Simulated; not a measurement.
# Ta2C: a stacking-fault curve, part 2 of 2

This session takes Ta2C and sets out to slide the crystal rigidly across a (0 0 1) plane.

DFT PBEsol, scalar-relativistic, plane waves, PAW. The steps go on from the part before.

**5. Point f = 0.400**

File input.yaml:

```yaml
crystal:
  lattice:
    - [-1.5476503522, -2.6806090424, 0.0]
    - [1.5476503522, -2.6806090424, 0.0]
    - [-0.6190601409, -1.072243617, 9.8421605593]
  atoms:
    - { symbol: Ta, position: [0.316091428, 0.6666666667, 0.8764380967] }
    - { symbol: Ta, position: [0.516091428, 0.6666666667, 0.3764380967] }
    - { symbol: Ta, position: [0.283908572, 0.3333333333, 0.1235619033] }
    - { symbol: Ta, position: [0.083908572, 0.3333333333, 0.6235619033] }
    - { symbol: C, position: [0.7, 0.0, 0.75] }
    - { symbol: C, position: [0.9, 0.0, 0.25] }
basis:
  ecutwfc: 420
kpoints:
  mp_grid: { grid: [17, 17, 5] }
hamiltonian:
  xc: pbesol
scf:
  occupations: { method: gaussian, width: 0.15 }
output:
  forces: true
  stress: true
  eigenvalues: true
```

On the command line:

```
> dft run input.yaml --threads 2 --pin off --max-ram 5120MiB --backend cpu --events-out ev --progress --plain --runs-dir out
```

What it wrote, cut to the lines that bear on the results:

```text
Warning: RAYON_NUM_THREADS=2 ignored (pool sized by the plan → 2); use --threads N
[...]
Pseudopotentials: kind: paw
Pseudopotential: Ta, paw, valence charge 13, recommended cutoff 420 eV (normal), Ta.paw
Pseudopotential: C, paw, valence charge 4, recommended cutoff 420 eV (normal), C.paw
Functional definition: PBEsol
[...]
Crystal: 6 atoms, lattice volume = 81.663 Å³
Basis set: ecut = 420 eV, 1587 PW (Γ), exchange–correlation on 48×48×144 points (8 copies of the dense FFT grid, shifted against one another)
Bands: 36, of which v1, the nominal top of the filled ones, is band 30 counted from 1 (29 counted from 0)
Symmetry: 2 space group operations
Space group: P-1 (ITA 2), of the structure as read, at distance tolerance 4.3e-5 Å
k-points: 723 of 1445
[...]
SCF iter   1: F=—  HF=-39722.515737 eV  |F-HF|=—  |Δ(HF+E_count)|=         —  Δρ=6.55e-3  dr2=2.60e-2  ethr=1.77e-3  ⟨swp⟩=5.0  Hψ=101716  notcnv=0
[...]
SCF iter   7: F=-39722.507817 eV  HF=-39722.507817 eV  |F-HF|=1.37e-8  |Δ(HF+E_count)|=   2.50e-8  Δρ=2.84e-6  dr2=1.67e-8  ethr=1.67e-10  ⟨swp⟩=8.6  Hψ=96978  notcnv=0
[...]
SCF converged after 7 iterations
Free energy (F): -39722.507817 eV
[...]
E sigma→0 (E₀):  -39722.494889 eV
Entropy (-TS):   -0.025855 eV (-4.309 meV/atom)
Fermi energy:    18.678282 eV
[...]
--- Forces (eV/Å), atoms counted from 1 ---
  atom   1  Ta     0.96834374    -1.38353765    -1.26664245
  atom   2  Ta     0.10545923    -0.00554857    -0.38709570
  atom   3  Ta    -0.96834374     1.38353765     1.26664245
  atom   4  Ta    -0.10545923     0.00554857     0.38709570
  atom   5  C      0.00363317    -0.10510344    -0.28310947
  atom   6  C     -0.00363317     0.10510344     0.28310947
[...]
--- Stress (GPa, compression-positive) ---
       -1.807519      -1.724601      -3.527435
       -1.724601       1.750883       7.332787
       -3.527435       7.332787       5.688241
  P = ⅓ Tr σ = 1.8772 GPa (18.772 kbar)
--- Band table (eV; the first three rows and the last of 723) ---
[...]
```

Wall time 49 s (2 threads of Intel Xeon Platinum 8259CL at 2.50GHz (Skylake/Cascade Lake), shared host); peak memory 1.5 GiB.

**6. f = 0.100**

File input.yaml:

```yaml
crystal:
  lattice:
    - [-1.5476503522, -2.6806090424, 0.0]
    - [1.5476503522, -2.6806090424, 0.0]
    - [-0.1547650352, -0.2680609042, 9.8421605593]
  atoms:
    - { symbol: Ta, position: [0.579022857, 0.6666666667, 0.8764380967] }
    - { symbol: Ta, position: [0.629022857, 0.6666666667, 0.3764380967] }
    - { symbol: Ta, position: [0.320977143, 0.3333333333, 0.1235619033] }
    - { symbol: Ta, position: [0.270977143, 0.3333333333, 0.6235619033] }
    - { symbol: C, position: [0.925, 0.0, 0.75] }
    - { symbol: C, position: [0.975, 0.0, 0.25] }
basis:
  ecutwfc: 420
kpoints:
  mp_grid: { grid: [17, 17, 5] }
hamiltonian:
  xc: pbesol
scf:
  occupations: { method: gaussian, width: 0.15 }
output:
  forces: true
  stress: true
  eigenvalues: true
```

On the command line:

```
> dft run input.yaml --threads 2 --pin off --max-ram 5120MiB --backend cpu --events-out ev --progress --plain --runs-dir out
```

What it wrote, cut to the lines that bear on the results:

```text
[...]
SCF converged after 6 iterations
Free energy (F): -39723.276379 eV
[...]
E sigma→0 (E₀):  -39723.267086 eV
Entropy (-TS):   -0.018586 eV (-3.098 meV/atom)
Fermi energy:    18.592706 eV
[...]
--- Forces (eV/Å), atoms counted from 1 ---
  atom   1  Ta    -0.03843682    -0.37337979    -0.06711347
  atom   2  Ta     0.04640850     0.03307665    -0.03045539
  atom   3  Ta     0.03843682     0.37337979     0.06711347
  atom   4  Ta    -0.04640850    -0.03307665     0.03045539
  atom   5  C     -0.03572186    -0.12154850    -0.04989587
  atom   6  C      0.03572186     0.12154850     0.04989587
[...]
--- Stress (GPa, compression-positive) ---
       -1.292819      -0.794574       0.858984
       -0.794574       1.243754       2.885304
        0.858983       2.885304       0.490421
  P = ⅓ Tr σ = 0.1471 GPa (1.471 kbar)
--- Band table (eV; the first three rows and the last of 723) ---
[...]
```

Run time: 47 s. Hardware: 2 threads of Intel Xeon Platinum 8259CL at 2.50GHz (Skylake/Cascade Lake), shared host; peak memory 1.5 GiB.

**7. Point f = 0.300**

File input.yaml:

```yaml
crystal:
  lattice:
    - [-1.5476503522, -2.6806090424, 0.0]
    - [1.5476503522, -2.6806090424, 0.0]
    - [-0.4642951057, -0.8041827127, 9.8421605593]
  atoms:
    - { symbol: Ta, position: [0.4037352377, 0.6666666667, 0.8764380967] }
    - { symbol: Ta, position: [0.5537352377, 0.6666666667, 0.3764380967] }
    - { symbol: Ta, position: [0.2962647623, 0.3333333333, 0.1235619033] }
    - { symbol: Ta, position: [0.1462647623, 0.3333333333, 0.6235619033] }
    - { symbol: C, position: [0.775, 0.0, 0.75] }
    - { symbol: C, position: [0.925, 0.0, 0.25] }
basis:
  ecutwfc: 420
kpoints:
  mp_grid: { grid: [17, 17, 5] }
hamiltonian:
  xc: pbesol
scf:
  occupations: { method: gaussian, width: 0.15 }
output:
  forces: true
  stress: true
  eigenvalues: true
```

On the command line:

```
> dft run input.yaml --threads 2 --pin off --max-ram 5120MiB --backend cpu --events-out ev --progress --plain --runs-dir out
```

What it wrote, cut to the lines that bear on the results:

```text
[...]
SCF converged after 7 iterations
Free energy (F): -39722.803783 eV
[...]
E sigma→0 (E₀):  -39722.793299 eV
Entropy (-TS):   -0.020967 eV (-3.495 meV/atom)
Fermi energy:    18.688353 eV
[...]
--- Forces (eV/Å), atoms counted from 1 ---
  atom   1  Ta     0.58005741    -1.24381402    -0.75259397
  atom   2  Ta     0.12328653     0.02495195    -0.28431464
  atom   3  Ta    -0.58005741     1.24381402     0.75259397
  atom   4  Ta    -0.12328653    -0.02495195     0.28431464
  atom   5  C     -0.00345869    -0.17825537    -0.24368255
  atom   6  C      0.00345869     0.17825537     0.24368255
[...]
--- Stress (GPa, compression-positive) ---
       -2.667200      -1.958732      -1.466865
       -1.958732       2.683275       7.238663
       -1.466865       7.238663       3.264631
  P = ⅓ Tr σ = 1.0936 GPa (10.936 kbar)
--- Band table (eV; the first three rows and the last of 723) ---
[...]
```

It took 56 s on 2 threads of Intel Xeon Platinum 8259CL at 2.50GHz (Skylake/Cascade Lake), shared host; peak memory 1.5 GiB.

**8. f = 0.500**

File input.yaml:

```yaml
crystal:
  lattice:
    - [-1.5476503522, -2.6806090424, 0.0]
    - [1.5476503522, -2.6806090424, 0.0]
    - [-0.7738251761, -1.3403045212, 9.8421605593]
  atoms:
    - { symbol: Ta, position: [0.2284476183, 0.6666666667, 0.8764380967] }
    - { symbol: Ta, position: [0.4784476183, 0.6666666667, 0.3764380967] }
    - { symbol: Ta, position: [0.2715523817, 0.3333333333, 0.1235619033] }
    - { symbol: Ta, position: [0.0215523817, 0.3333333333, 0.6235619033] }
    - { symbol: C, position: [0.625, 0.0, 0.75] }
    - { symbol: C, position: [0.875, 0.0, 0.25] }
basis:
  ecutwfc: 420
kpoints:
  mp_grid: { grid: [17, 17, 5] }
hamiltonian:
  xc: pbesol
scf:
  occupations: { method: gaussian, width: 0.15 }
output:
  forces: true
  stress: true
  eigenvalues: true
```

On the command line:

```
> dft run input.yaml --threads 2 --pin off --max-ram 5120MiB --backend cpu --events-out ev --progress --plain --runs-dir out
```

What it wrote, cut to the lines that bear on the results:

```text
Warning: crystal.symmetry: narrowed to the stabiliser of the k-point mesh — unitary ops 4 → 2; excluded 2 operations that carry a point of the 17×17×5 mesh (shift [0, 0, 0]) off the mesh (the run samples exactly the mesh kpoints.mp_grid names, as under crystal.symmetry.detect: false, and [...]
Warning: RAYON_NUM_THREADS=2 ignored (pool sized by the plan → 2); use --threads N
[...]
[... 4 set-up lines as earlier in the session ...]
[...]
Crystal: 6 atoms, lattice volume = 81.663 Å³
Basis set: ecut = 420 eV, 1589 PW (Γ), exchange–correlation on 48×48×144 points (8 copies of the dense FFT grid, shifted against one another)
Bands: 36, of which v1, the nominal top of the filled ones, is band 30 counted from 1 (29 counted from 0)
[... 1 set-up line as earlier in the session ...]
k-points: 723 of 1445
[...]
SCF iter   1: F=—  HF=-39722.374707 eV  |F-HF|=—  |Δ(HF+E_count)|=         —  Δρ=6.52e-3  dr2=2.88e-2  ethr=1.77e-3  ⟨swp⟩=5.0  Hψ=101919  notcnv=0
[...]
SCF iter   7: F=-39722.365943 eV  HF=-39722.365943 eV  |F-HF|=9.42e-9  |Δ(HF+E_count)|=   2.41e-8  Δρ=2.86e-6  dr2=1.33e-8  ethr=1.67e-10  ⟨swp⟩=8.7  Hψ=99385  notcnv=0
[...]
SCF converged after 7 iterations
Free energy (F): -39722.365943 eV
[...]
E sigma→0 (E₀):  -39722.351901 eV
Entropy (-TS):   -0.028085 eV (-4.681 meV/atom)
Fermi energy:    18.685683 eV
[...]
--- Forces (eV/Å), atoms counted from 1 ---
  atom   1  Ta     1.46407319    -0.84576576    -1.47787052
  atom   2  Ta     0.07582140    -0.04477219    -0.40247507
  atom   3  Ta    -1.46407319     0.84576576     1.47787052
  atom   4  Ta    -0.07582140     0.04477219     0.40247507
  atom   5  C      0.01572614    -0.00868983    -0.30097693
  atom   6  C     -0.01572614     0.00868983     0.30097693
[...]
--- Stress (GPa, compression-positive) ---
        0.146970      -0.698950      -6.383637
       -0.698950      -0.656793       3.695131
       -6.383637       3.695131       6.793012
  P = ⅓ Tr σ = 2.0944 GPa (20.944 kbar)
--- Band table (eV; the first three rows and the last of 723) ---
[...]
```

It took 51 s on 2 threads of Intel Xeon Platinum 8259CL at 2.50GHz (Skylake/Cascade Lake), shared host; peak memory 1.5 GiB.

**9. The scan collected**

Collected from the runs (energy zero: the undisturbed cell):

| f | γ (mJ/m²) | shear traction (GPa) |
| --- | --- | --- |
| 0.000 | 0 | 0.0 |
| 0.100 | 155 | 9.3 |
| 0.200 | 536 | 15.0 |
| 0.300 | 1068 | 18.9 |
| 0.400 | 1639 | 16.1 |
| 0.500 | 1913 | 0.0 |

Not run, since symmetry makes them alike: 0.600 repeats 0.400, 0.800 repeats 0.200, 0.700 repeats 0.300, 0.900 repeats 0.100. Energy, pressure and gap are the same there.

**10. Results**

This closing draws on all 2 parts.

| quantity | value |
| --- | --- |
| highest fault energy sampled | 1913 mJ/m² at f = 0.500 |
| largest shear traction sampled | 18.9 GPa |

What this shows: Of the points run, the one at f = 0.500 is highest, 1913 mJ/m². Nothing is relaxed, so these energies are upper bounds; letting the layers move apart would lower them. The runs treat Ta without spin-orbit coupling.
